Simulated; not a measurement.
# TePb2S (R-3m): notebook, part 2 of 2

The steps go on from the part before.

### Step 6. Single point, PBE, 31.66 Å³/atom (volume scaled by 1.02)

Contents of input.yaml:

```yaml
crystal:
  lattice:
    - [2.236691576, 1.2913544834, 7.3079717598]
    - [-2.236691576, 1.2913544834, 7.3079717598]
    - [0.0, -2.582708967, 7.3079717598]
  atoms:
    - { symbol: Pb, position: [0.258288, 0.258288, 0.258288] }
    - { symbol: Pb, position: [0.741712, 0.741712, 0.741712] }
    - { symbol: Te, position: [0.5, 0.5, 0.5] }
    - { symbol: S, position: [0.0, 0.0, 0.0] }
kpoints:
  mp_grid: { grid: [7, 7, 7] }
scf:
  occupations: { method: fermi_dirac, width: 0.05 }
hamiltonian:
  xc: pbe
  pseudopotentials: { kind: all_electron, lapw: { basis_error: 0.001 } }
output:
  forces: true
  stress: true
  eigenvalues: true
```

Potentials or basis: all-electron LAPW, scalar-relativistic.

Run with:

```console
> dft run input.yaml --threads 2 --pin off --max-ram 6144MiB --backend cpu --events-out ev --progress --plain --runs-dir out
```

Run time: 19 s. Hardware: 2 threads of Intel Xeon Platinum 8488C (Sapphire Rapids), shared host; peak memory 0.69 GiB.

The run converged. Its results:

| Item | Value |
| --- | --- |
| Free energy | -1331882.0513 eV |
| Pressure | -0.9 GPa |
| Largest force | 0.020 eV/Å |
| Band gap on the k mesh | 0.79 eV, direct |

Caveat: spin-orbit coupling is left out, which as a rule narrows the gap of such compounds by several tenths of an eV; an odd mesh through Γ misses points on the zone boundary, where band edges often lie.

### Step 7. Single point, PBE, 32.28 Å³/atom (volume scaled by 1.04)

Edit input.yaml of step 6 so:

```diff
@@ -2,5 +2,5 @@
   lattice:
-    - [2.236691576, 1.2913544834, 7.3079717598]
-    - [-2.236691576, 1.2913544834, 7.3079717598]
-    - [0.0, -2.582708967, 7.3079717598]
+    - [2.2512159542, 1.2997401371, 7.3554274516]
+    - [-2.2512159542, 1.2997401371, 7.3554274516]
+    - [0.0, -2.5994802744, 7.3554274516]
   atoms:
```

Run with:

```console
> dft run input.yaml --threads 2 --pin off --max-ram 6144MiB --backend cpu --events-out ev --progress --plain --runs-dir out
```

It took 19 s on 2 threads of Intel Xeon Platinum 8488C (Sapphire Rapids), shared host; peak memory 0.68 GiB.

Results (log left out):

* Free energy: -1331882.0317 eV
* Pressure: -1.6 GPa
* Largest force: 0.009 eV/Å
* Band gap on the k mesh: 0.83 eV, direct

Caveat: spin-orbit coupling is left out, which as a rule narrows the gap of such compounds by several tenths of an eV; an odd mesh through Γ misses points on the zone boundary, where band edges often lie.

### Step 8. Single point, PBE, 32.90 Å³/atom (volume scaled by 1.06)

Edit input.yaml of step 7 so:

```diff
@@ -2,5 +2,5 @@
   lattice:
-    - [2.2512159542, 1.2997401371, 7.3554274516]
-    - [-2.2512159542, 1.2997401371, 7.3554274516]
-    - [0.0, -2.5994802744, 7.3554274516]
+    - [2.265555296, 1.3080189599, 7.4022785712]
+    - [-2.265555296, 1.3080189599, 7.4022785712]
+    - [0.0, -2.61603792, 7.4022785712]
   atoms:
```

Run with:

```console
> dft run input.yaml --threads 2 --pin off --max-ram 6144MiB --backend cpu --events-out ev --progress --plain --runs-dir out
```

Wall time 21 s (2 threads of Intel Xeon Platinum 8488C (Sapphire Rapids), shared host); peak memory 0.68 GiB.

The run converged. Its results:

```
Free energy            : -1331882.0010 eV
Pressure               : -2.3 GPa
Band gap on the k mesh : 0.87 eV, direct
```

Caveat: spin-orbit coupling is left out, which as a rule narrows the gap of such compounds by several tenths of an eV; an odd mesh through Γ misses points on the zone boundary, where band edges often lie.

### Step 9. Single point, LDA, 29.18 Å³/atom (volume scaled by 0.94)

Contents of input.yaml:

```yaml
crystal:
  lattice:
    - [2.1766168958, 1.2566703507, 7.1116889683]
    - [-2.1766168958, 1.2566703507, 7.1116889683]
    - [0.0, -2.5133407014, 7.1116889683]
  atoms:
    - { symbol: Pb, position: [0.258288, 0.258288, 0.258288] }
    - { symbol: Pb, position: [0.741712, 0.741712, 0.741712] }
    - { symbol: Te, position: [0.5, 0.5, 0.5] }
    - { symbol: S, position: [0.0, 0.0, 0.0] }
kpoints:
  mp_grid: { grid: [7, 7, 7] }
scf:
  occupations: { method: fermi_dirac, width: 0.05 }
hamiltonian:
  xc: lda
  pseudopotentials: { kind: all_electron, lapw: { basis_error: 0.002 } }
output:
  forces: true
  stress: true
  eigenvalues: true
```

Potentials or basis: all-electron LAPW, scalar-relativistic.

Run with:

```console
> dft run input.yaml --threads 2 --pin off --max-ram 6144MiB --backend cpu --events-out ev --progress --plain --runs-dir out
```

Wall time 15 s (2 threads of Intel Xeon Platinum 8488C (Sapphire Rapids), shared host); peak memory 0.61 GiB.

The run converged. Its results:

* Free energy: -1331089.2220 eV
* Pressure: -1.3 GPa
* Largest force: 0.074 eV/Å
* Band gap on the k mesh: 0.49 eV, direct

Caveat: spin-orbit coupling is left out, which as a rule narrows the gap of such compounds by several tenths of an eV; an odd mesh through Γ misses points on the zone boundary, where band edges often lie.

### Step 10. Single point, LDA, 29.80 Å³/atom (volume scaled by 0.96)

Edit input.yaml of step 9 so:

```diff
@@ -2,5 +2,5 @@
   lattice:
-    - [2.1766168958, 1.2566703507, 7.1116889683]
-    - [-2.1766168958, 1.2566703507, 7.1116889683]
-    - [0.0, -2.5133407014, 7.1116889683]
+    - [2.1919456888, 1.2655204335, 7.1617729351]
+    - [-2.1919456888, 1.2655204335, 7.1617729351]
+    - [0.0, -2.531040867, 7.1617729351]
   atoms:
```

Run with:

```console
> dft run input.yaml --threads 2 --pin off --max-ram 6144MiB --backend cpu --events-out ev --progress --plain --runs-dir out
```

Wall time 14 s (2 threads of Intel Xeon Platinum 8488C (Sapphire Rapids), shared host); peak memory 0.6 GiB.

Results (log left out):

| Property | Result |
| --- | --- |
| Free energy | -1331089.1941 eV |
| Pressure | -2.3 GPa |
| Largest force | 0.059 eV/Å |
| Band gap on the k mesh | 0.55 eV, direct |

Caveat: spin-orbit coupling is left out, which as a rule narrows the gap of such compounds by several tenths of an eV; an odd mesh through Γ misses points on the zone boundary, where band edges often lie.

### Step 11. Single point, LDA, 30.42 Å³/atom (volume scaled by 0.98)

Edit input.yaml of step 10 so:

```diff
@@ -2,5 +2,5 @@
   lattice:
-    - [2.1919456888, 1.2655204335, 7.1617729351]
-    - [-2.1919456888, 1.2655204335, 7.1617729351]
-    - [0.0, -2.531040867, 7.1617729351]
+    - [2.2070630334, 1.2742484364, 7.2111660334]
+    - [-2.2070630334, 1.2742484364, 7.2111660334]
+    - [0.0, -2.5484968729, 7.2111660334]
   atoms:
```

Run with:

```console
> dft run input.yaml --threads 2 --pin off --max-ram 6144MiB --backend cpu --events-out ev --progress --plain --runs-dir out
```

It took 14 s on 2 threads of Intel Xeon Platinum 8488C (Sapphire Rapids), shared host; peak memory 0.59 GiB.

Results (log left out):

| Quantity | Value |
| --- | --- |
| Free energy | -1331089.1513 eV |
| Pressure | -3.2 GPa |
| Largest force | 0.046 eV/Å |
| Band gap on the k mesh | 0.60 eV, direct |

Caveat: spin-orbit coupling is left out, which as a rule narrows the gap of such compounds by several tenths of an eV; an odd mesh through Γ misses points on the zone boundary, where band edges often lie.

### Step 12. Single point, LDA, 31.04 Å³/atom

Edit input.yaml of step 11 so:

```diff
@@ -2,5 +2,5 @@
   lattice:
-    - [2.2070630334, 1.2742484364, 7.2111660334]
-    - [-2.2070630334, 1.2742484364, 7.2111660334]
-    - [0.0, -2.5484968729, 7.2111660334]
+    - [2.2219760738, 1.2828584843, 7.2598916063]
+    - [-2.2219760738, 1.2828584843, 7.2598916063]
+    - [0.0, -2.5657169687, 7.2598916063]
   atoms:
```

Potentials or basis: all-electron LAPW, scalar-relativistic.

Run with:

```console
> dft run input.yaml --threads 2 --pin off --max-ram 6144MiB --backend cpu --events-out ev --progress --plain --runs-dir out
```

Run time: 14 s. Hardware: 2 threads of Intel Xeon Platinum 8488C (Sapphire Rapids), shared host; peak memory 0.59 GiB.

The run converged. Its results:

- Free energy: -1331089.0954 eV
- Pressure: -4.0 GPa
- Largest force: 0.034 eV/Å
- Band gap on the k mesh: 0.64 eV, direct

Caveat: spin-orbit coupling is left out, which as a rule narrows the gap of such compounds by several tenths of an eV; an odd mesh through Γ misses points on the zone boundary, where band edges often lie.

### Step 13. Single point, LDA, 31.66 Å³/atom (volume scaled by 1.02)

Edit input.yaml of step 12 so:

```diff
@@ -2,5 +2,5 @@
   lattice:
-    - [2.2219760738, 1.2828584843, 7.2598916063]
-    - [-2.2219760738, 1.2828584843, 7.2598916063]
-    - [0.0, -2.5657169687, 7.2598916063]
+    - [2.236691576, 1.2913544834, 7.3079717598]
+    - [-2.236691576, 1.2913544834, 7.3079717598]
+    - [0.0, -2.582708967, 7.3079717598]
   atoms:
```

Run with:

```console
> dft run input.yaml --threads 2 --pin off --max-ram 6144MiB --backend cpu --events-out ev --progress --plain --runs-dir out
```

It took 14 s on 2 threads of Intel Xeon Platinum 8488C (Sapphire Rapids), shared host; peak memory 0.59 GiB.

Results (log left out):

| Item | Value |
| --- | --- |
| Free energy | -1331089.0280 eV |
| Pressure | -4.7 GPa |
| Largest force | 0.023 eV/Å |
| Band gap on the k mesh | 0.68 eV, direct |

Caveat: spin-orbit coupling is left out, which as a rule narrows the gap of such compounds by several tenths of an eV; an odd mesh through Γ misses points on the zone boundary, where band edges often lie.

### Step 14. Single point, LDA, 32.28 Å³/atom (volume scaled by 1.04)

Edit input.yaml of step 13 so:

```diff
@@ -2,5 +2,5 @@
   lattice:
-    - [2.236691576, 1.2913544834, 7.3079717598]
-    - [-2.236691576, 1.2913544834, 7.3079717598]
-    - [0.0, -2.582708967, 7.3079717598]
+    - [2.2512159542, 1.2997401371, 7.3554274516]
+    - [-2.2512159542, 1.2997401371, 7.3554274516]
+    - [0.0, -2.5994802744, 7.3554274516]
   atoms:
```

Run with:

```console
> dft run input.yaml --threads 2 --pin off --max-ram 6144MiB --backend cpu --events-out ev --progress --plain --runs-dir out
```

Wall time 14 s (2 threads of Intel Xeon Platinum 8488C (Sapphire Rapids), shared host); peak memory 0.58 GiB.

It converged, with:

```
Free energy            : -1331088.9502 eV
Pressure               : -5.3 GPa
Largest force          : 0.013 eV/Å
Band gap on the k mesh : 0.72 eV, direct
```

Caveat: spin-orbit coupling is left out, which as a rule narrows the gap of such compounds by several tenths of an eV; an odd mesh through Γ misses points on the zone boundary, where band edges often lie.

### Step 15. Single point, LDA, 32.90 Å³/atom (volume scaled by 1.06)

Edit input.yaml of step 14 so:

```diff
@@ -2,5 +2,5 @@
   lattice:
-    - [2.2512159542, 1.2997401371, 7.3554274516]
-    - [-2.2512159542, 1.2997401371, 7.3554274516]
-    - [0.0, -2.5994802744, 7.3554274516]
+    - [2.265555296, 1.3080189599, 7.4022785712]
+    - [-2.265555296, 1.3080189599, 7.4022785712]
+    - [0.0, -2.61603792, 7.4022785712]
   atoms:
```

Potentials or basis: all-electron LAPW, scalar-relativistic.

Run with:

```console
> dft run input.yaml --threads 2 --pin off --max-ram 6144MiB --backend cpu --events-out ev --progress --plain --runs-dir out
```

Wall time 15 s (2 threads of Intel Xeon Platinum 8488C (Sapphire Rapids), shared host); peak memory 0.58 GiB.

Results (log left out):

```
Free energy            : -1331088.8633 eV
Pressure               : -5.9 GPa
Largest force          : 0.003 eV/Å
Band gap on the k mesh : 0.75 eV, direct
```

Caveat: spin-orbit coupling is left out, which as a rule narrows the gap of such compounds by several tenths of an eV; an odd mesh through Γ misses points on the zone boundary, where band edges often lie.

### Step 16. Equation of state, LDA

Potentials or basis: all-electron LAPW, scalar-relativistic.

No new run: the results of the series are fitted here.

Results:

- Equilibrium volume: 28.49 Å³/atom (rough: see the caveat)
- Bulk modulus at fixed shape and positions: 56 GPa (rough)

Energy against volume, from the lowest point:
| volume (Å³/atom) | energy (meV/atom) |
| --- | --- |
| 29.179 | 0.00 |
| 29.800 | 6.98 |
| 30.420 | 17.68 |
| 31.041 | 31.64 |
| 31.662 | 48.51 |
| 32.283 | 67.95 |
| 32.904 | 89.68 |

Caveat: the minimum lies near or beyond the end of the volumes run; the cell was scaled at fixed shape and fractional positions, which overstates the stiffness of a crystal with free parameters, most of all of layers and chains. Spin-orbit coupling is left out, which matters for the levels of Pb, Te.

### Step 17. The reference run

An earlier run on the cell as given: functional PBE; potentials or basis all-electron LAPW, scalar-relativistic; cutoff 176 eV (chosen from the basis error); basis error allowed 0.001 eV/atom; k mesh 7 × 7 × 7; occupations fermi-dirac, width 0.05 eV; no spin polarisation.

* Pressure: 0.0 GPa
* Largest force: 0.032 eV/Å
* Band gap on the k mesh: 0.75 eV, direct
* Loewdin charges: Pb +0.36; Te -0.18; S -0.45 e
